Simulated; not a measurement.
# H₃O₃SSi radical: one molecule under many settings, part 2 of 2

Gaussian basis; the settings change from run to run. The steps go on from the part before.

**6. wB97X/def2-TZVP**

Options: restricted open-shell orbitals, high accuracy.

in.yaml

```yaml
crystal:
  periodic: [false, false, false]
  atoms:
    - {symbol: O, position_ang: [-1.009711, 1.073019, 0.461730]}
    - {symbol: Si, position_ang: [-0.014443, -0.036575, -0.195311]}
    - {symbol: O, position_ang: [1.461756, 0.196749, 0.467109]}
    - {symbol: O, position_ang: [-0.698082, -1.483148, 0.099458]}
    - {symbol: S, position_ang: [0.278774, 0.078080, -2.290357]}
    - {symbol: H, position_ang: [-0.731652, 1.989878, 0.451383]}
    - {symbol: H, position_ang: [2.173060, -0.370335, 0.163488]}
    - {symbol: H, position_ang: [-1.367601, -1.504968, 0.786700]}
basis:
  gaussian: {orbitals: def2-TZVP}
magnetization: {spin_polarized: false, initial_magnetization: 1}
hamiltonian: {xc: {name: wB97X}}
accuracy: high
output: {forces: true}
```

Run with:

```
$ dft run in.yaml --threads 4 --pin off --events-out ev --progress --plain --max-ram 10444MiB
```

The log of the run, shortened:

```text
Functional definition: wB97X
  name "wB97X"
  cite "Chai & Head-Gordon, J. Chem. Phys. 128, 084106 (2008) doi:10.1063/1.2834918"
  cite "Becke, J. Chem. Phys. 107, 8554 (1997) doi:10.1063/1.475007"
[...]
  # The coefficients of nought are those of the uniform gas.
[...]
      + exact_x_lr(omega)
[...]
      + integral(e_c_pw_opposite_spin*poly(b97_u_opposite, 1, cos1, cos2, cos3, cos4))
3200 factors; integrals over basis functions are off by at most 3.7e-9 eV
427 factors; integrals over basis functions are off by at most 2.3e-9 eV
[...]
mean field -24908.54504796 eV, -915.3721468942 hartree, gradient 8.3e-8 eV, S^2 0.750000; 2 other end points of the search recorded, 0 dependent functions left out
[...]
reference -24908.54504499 eV, -915.3721467851 hartree; 29, 28 occupied and 156, 157 virtual orbitals, 3200 factors
Total energy: -24908.54504499 eV, -915.3721467851 hartree
Atom 0 at    -1.009711     1.073019     0.461730 Å, force     0.025955     0.093598    -0.037171 eV/Å
Atom 1 at    -0.014443    -0.036575    -0.195311 Å, force     0.025217    -0.023247    -0.020504 eV/Å
Atom 2 at     1.461756     0.196749     0.467109 Å, force     0.042200    -0.060197    -0.038413 eV/Å
Atom 3 at    -0.698082    -1.483148     0.099458 Å, force    -0.059964     0.002373     0.049792 eV/Å
Atom 4 at     0.278774     0.078080    -2.290357 Å, force    -0.018972     0.004163     0.027021 eV/Å
Atom 5 at    -0.731652     1.989878     0.451383 Å, force    -0.042291    -0.035889     0.024488 eV/Å
Atom 6 at     2.173060    -0.370335     0.163488 Å, force    -0.010350     0.047315     0.036680 eV/Å
Atom 7 at    -1.367601    -1.504968     0.786700 Å, force     0.038205    -0.028115    -0.041893 eV/Å
Dipole moment:     0.087937     0.100724     0.214572 e Å
```

Wall time 86 s (4 threads of Arm Neoverse V2, shared host); peak memory 1.7 GiB.

Largest force 0.104 eV/Å, dipole 1.21 D.

**7. RPBE/def2-TZVPP**

Set apart from the defaults: high accuracy.

Changes to in.yaml since step 6:

```diff
@@ -12,5 +12,5 @@
 basis:
-  gaussian: {orbitals: def2-TZVP}
-magnetization: {spin_polarized: false, initial_magnetization: 1}
-hamiltonian: {xc: {name: wB97X}}
+  gaussian: {orbitals: def2-TZVPP}
+magnetization: {spin_polarized: true, initial_magnetization: 1}
+hamiltonian: {xc: {name: RPBE}}
 accuracy: high
```

Launched as before.

The log of the run, shortened:

```text
Functional definition: RPBE
  name "RPBE"
  cite "Hammer, Hansen & Nørskov, Phys. Rev. B 59, 7413 (1999) doi:10.1103/PhysRevB.59.7413"
  cite "Perdew, Burke & Ernzerhof, Phys. Rev. Lett. 77, 3865 (1996) doi:10.1103/PhysRevLett.77.3865"
[...]
3687 factors; integrals over basis functions are off by at most 2.5e-8 eV
[...]
mean field -24907.96250648 eV, -915.3507388897 hartree, gradient 7.8e-8 eV, S^2 0.754067; 3 other end points of the search recorded, 0 dependent functions left out
[...]
reference -24907.96251008 eV, -915.3507390220 hartree; 29, 28 occupied and 190, 191 virtual orbitals, 3687 factors
Total energy: -24907.96251008 eV, -915.3507390220 hartree
Atom 0 at    -1.009711     1.073019     0.461730 Å, force    -0.661663     0.193455     0.406970 eV/Å
Atom 1 at    -0.014443    -0.036575    -0.195311 Å, force    -0.008669     0.092621    -0.656605 eV/Å
Atom 2 at     1.461756     0.196749     0.467109 Å, force     0.536651     0.391930     0.525054 eV/Å
Atom 3 at    -0.698082    -1.483148     0.099458 Å, force    -0.073979    -0.819244    -0.108653 eV/Å
Atom 4 at     0.278774     0.078080    -2.290357 Å, force     0.071496     0.021485    -0.330218 eV/Å
Atom 5 at    -0.731652     1.989878     0.451383 Å, force     0.113435     0.422323    -0.014662 eV/Å
Atom 6 at     2.173060    -0.370335     0.163488 Å, force     0.346801    -0.271895    -0.137910 eV/Å
Atom 7 at    -1.367601    -1.504968     0.786700 Å, force    -0.324073    -0.030677     0.316023 eV/Å
Dipole moment:     0.086640     0.081484     0.273674 e Å
```

Wall time 20 s (4 threads of Arm Neoverse V2, shared host); peak memory 1.2 GiB.

Largest force 0.847 eV/Å, dipole 1.43 D, ⟨S²⟩ 0.754.

**8. PBEsol/def2-mTZVP**

Set apart from the defaults: charge +1, multiplicity 1, D3(BJ) with three-body dispersion, the search for lower states set to off.

Changes to in.yaml since step 7:

```diff
@@ -12,6 +12,5 @@
 basis:
-  gaussian: {orbitals: def2-TZVPP}
-magnetization: {spin_polarized: true, initial_magnetization: 1}
-hamiltonian: {xc: {name: RPBE}}
-accuracy: high
-output: {forces: true}
+  gaussian: {orbitals: def2-mTZVP}
+total_charge: 1
+hamiltonian: {xc: {name: PBEsol}, dispersion: d3bjatm}
+scf: {lower_state_search: off}
```

The command is unchanged.

The log of the run, shortened:

```text
Functional definition: PBEsol
  name "PBEsol"
  cite "Perdew et al., Phys. Rev. Lett. 100, 136406 (2008) doi:10.1103/PhysRevLett.100.136406"
  cite "Perdew, Burke & Ernzerhof, Phys. Rev. Lett. 77, 3865 (1996) doi:10.1103/PhysRevLett.77.3865"
  parent pbesol
[...]
1028 factors; their error is unknown
[...]
mean field -24831.84514242 eV, -912.5534773549 hartree, gradient 1.4e-6 eV, S^2 0.000000; 0 other end points of the search recorded, 0 dependent functions left out
reference -24831.84517729 eV, -912.5534786361 hartree; 28, 28 occupied and 97, 97 virtual orbitals, 1028 factors
Total energy: -24831.91865994 eV, -912.5561790739 hartree
Checks for a lower state left out: stability, starts, cluster_reference, orbital_swaps, neighbouring_geometries, increment
```

It took 1.3 s on 4 threads of Arm Neoverse V2, shared host.

**9. wB97/def2-SVPD**

This run has charge -1, multiplicity 1, unrestricted orbitals, the search for lower states set to off.

Changes to in.yaml since step 8:

```diff
@@ -12,5 +12,7 @@
 basis:
-  gaussian: {orbitals: def2-mTZVP}
-total_charge: 1
-hamiltonian: {xc: {name: PBEsol}, dispersion: d3bjatm}
+  gaussian: {orbitals: def2-SVPD}
+total_charge: -1
+magnetization: {spin_polarized: true, initial_magnetization: 0}
+hamiltonian: {xc: {name: wB97}}
 scf: {lower_state_search: off}
+output: {forces: true}
```

Launched as before.

The log of the run, shortened:

```text
Functional definition: wB97
  name "wB97"
  cite "Chai & Head-Gordon, J. Chem. Phys. 128, 084106 (2008) doi:10.1063/1.2834918"
  cite "Becke, J. Chem. Phys. 107, 8554 (1997) doi:10.1063/1.475007"
[...]
  # The coefficients of nought are those of the uniform gas.
[...]
      + integral(e_c_pw_opposite_spin*poly(b97_u_opposite, 1, cos1, cos2, cos3, cos4))
[...]
1245 factors; their error is unknown
616 factors; integrals over basis functions are off by at most 3.4e-5 eV
[...]
mean field -24897.97442846 eV, -914.9836837927 hartree, gradient 5.0e-6 eV, S^2 0.000000; 0 other end points of the search recorded, 0 dependent functions left out
[...]
reference -24897.97441513 eV, -914.9836833028 hartree; 29, 29 occupied and 115, 115 virtual orbitals, 1245 factors
Total energy: -24897.97441513 eV, -914.9836833028 hartree
Atom 0 at    -1.009711     1.073019     0.461730 Å, force    -1.136427     1.129549     1.428722 eV/Å
Atom 1 at    -0.014443    -0.036575    -0.195311 Å, force     0.973657     0.364213    -5.386255 eV/Å
Atom 2 at     1.461756     0.196749     0.467109 Å, force     1.437578     0.043229     2.003839 eV/Å
Atom 3 at    -0.698082    -1.483148     0.099458 Å, force    -0.934577    -1.627577     1.259215 eV/Å
Atom 4 at     0.278774     0.078080    -2.290357 Å, force    -0.233230     0.092575     1.058711 eV/Å
Atom 5 at    -0.731652     1.989878     0.451383 Å, force     0.044368    -0.086527    -0.153699 eV/Å
Atom 6 at     2.173060    -0.370335     0.163488 Å, force    -0.165052     0.140497    -0.276545 eV/Å
Atom 7 at    -1.367601    -1.504968     0.786700 Å, force     0.013683    -0.055959     0.066012 eV/Å
Dipole moment:    -0.101883     0.029634     1.355008 e Å
Checks for a lower state left out: stability, starts, cluster_reference, orbital_swaps, neighbouring_geometries, increment
```

Wall time 5.5 s (4 threads of Arm Neoverse V2, shared host); peak memory 0.31 GiB.

Largest force 5.486 eV/Å, ⟨S²⟩ 0.000.

**10. r2SCAN/cc-pVDZ**

Options: D3(BJ) dispersion.

Changes to in.yaml since step 9:

```diff
@@ -12,7 +12,5 @@
 basis:
-  gaussian: {orbitals: def2-SVPD}
-total_charge: -1
-magnetization: {spin_polarized: true, initial_magnetization: 0}
-hamiltonian: {xc: {name: wB97}}
-scf: {lower_state_search: off}
+  gaussian: {orbitals: cc-pVDZ}
+magnetization: {spin_polarized: true, initial_magnetization: 1}
+hamiltonian: {xc: {name: r2SCAN}, dispersion: d3bj}
 output: {forces: true}
```

Same command.

The log of the run, shortened:

```text
Warning: the engine holds no damping parameters fitted to this dispersion correction and functional, so the run takes those fitted to r2scan beside the three-body term, which d3bj leaves out (hamiltonian.dispersion, under Limitations)
Functional definition: r2SCAN
  name "r2SCAN"
  cite "Furness, Kaplan, Ning, Perdew & Sun, J. Phys. Chem. Lett. 11, 8208 (2020) doi:10.1021/acs.jpclett.0c02405"
  cite "Furness, Kaplan, Ning, Perdew & Sun, J. Phys. Chem. Lett. 11, 9248 (2020) doi:10.1021/acs.jpclett.0c03077"
  parent r2scan
[...]
1068 factors; their error is unknown
[...]
mean field -24902.08205472 eV, -915.1346362736 hartree, gradient 5.7e-6 eV, S^2 0.754543; 3 other end points of the search recorded, 0 dependent functions left out
[...]
reference -24902.08206464 eV, -915.1346366382 hartree; 29, 28 occupied and 64, 65 virtual orbitals, 1068 factors
Total energy: -24902.13164119 eV, -915.1364585426 hartree
Atom 0 at    -1.009711     1.073019     0.461730 Å, force    -0.918363     0.468959     0.578493 eV/Å
Atom 1 at    -0.014443    -0.036575    -0.195311 Å, force     0.033495     0.129657    -0.966752 eV/Å
Atom 2 at     1.461756     0.196749     0.467109 Å, force     0.918930     0.471901     0.680788 eV/Å
Atom 3 at    -0.698082    -1.483148     0.099458 Å, force    -0.253396    -1.202461    -0.077133 eV/Å
Atom 4 at     0.278774     0.078080    -2.290357 Å, force     0.076337     0.002925    -0.311132 eV/Å
Atom 5 at    -0.731652     1.989878     0.451383 Å, force     0.140803     0.358225    -0.036902 eV/Å
Atom 6 at     2.173060    -0.370335     0.163488 Å, force     0.276407    -0.265369    -0.154228 eV/Å
Atom 7 at    -1.367601    -1.504968     0.786700 Å, force    -0.274213     0.036163     0.286866 eV/Å
Dipole moment:     0.090343     0.089975     0.313210 e Å
```

Wall time 7 s (4 threads of Arm Neoverse V2, shared host); peak memory 0.26 GiB.

Largest force 1.237 eV/Å, dipole 1.62 D, ⟨S²⟩ 0.755.

**11. The runs in one table**

| level | charge | multiplicity | geometry | functions | energy (eV) | time |
| --- | --- | --- | --- | --- | --- | --- |
| LC-wPBE/pcseg-2 | 0 | 2 | relaxed | 200 | -24901.742 | 17 s |
| wB97/pcseg-2 | 0 | 2 | relaxed | 200 | -24909.330 | 39 s |
| B3LYP/aug-cc-pVDZ | 0 | 2 | relaxed | 150 | -24908.253 | 9.5 s |
| rPW86-PBE/6-31++G** | 0 | 2 | shaken | 121 | -24933.126 | 25 s |
| wB97X/def2-TZVP | 0 | 2 | relaxed | 185 | -24908.545 | 86 s |
| RPBE/def2-TZVPP | 0 | 2 | relaxed | 219 | -24907.963 | 20 s |
| PBEsol/def2-mTZVP | 1 | 1 | relaxed | 125 | -24831.919 | 1.3 s |
| wB97/def2-SVPD | -1 | 1 | relaxed | 144 | -24897.974 | 5.5 s |
| r2SCAN/cc-pVDZ | 0 | 2 | relaxed | 93 | -24902.132 | 7 s |

**12. Outcome**

What follows sums up all 2 parts.

| quantity | value |
| --- | --- |
| runs | 9 |
| quickest | PBEsol/def2-mTZVP, 1.3 s |
| slowest | wB97X/def2-TZVP, 86 s |
| spread of total energies, same state and geometry | 7.6 eV |
| dipole, same state and geometry | 1.21 to 1.62 D |

**Reading.** wB97X/def2-TZVP took 66 times as long as PBEsol/def2-mTZVP. The jobs differ in tasks and options as well as level. At the PBE0-D4/def2-TZVP geometry and in the same state, runs without warnings or point charges leave forces up to 1.35 eV/Å (B3LYP/aug-cc-pVDZ), against 8.2 eV/Å where the atoms were moved. At that geometry and state the dipole changes by 34 % between the lowest and highest value.
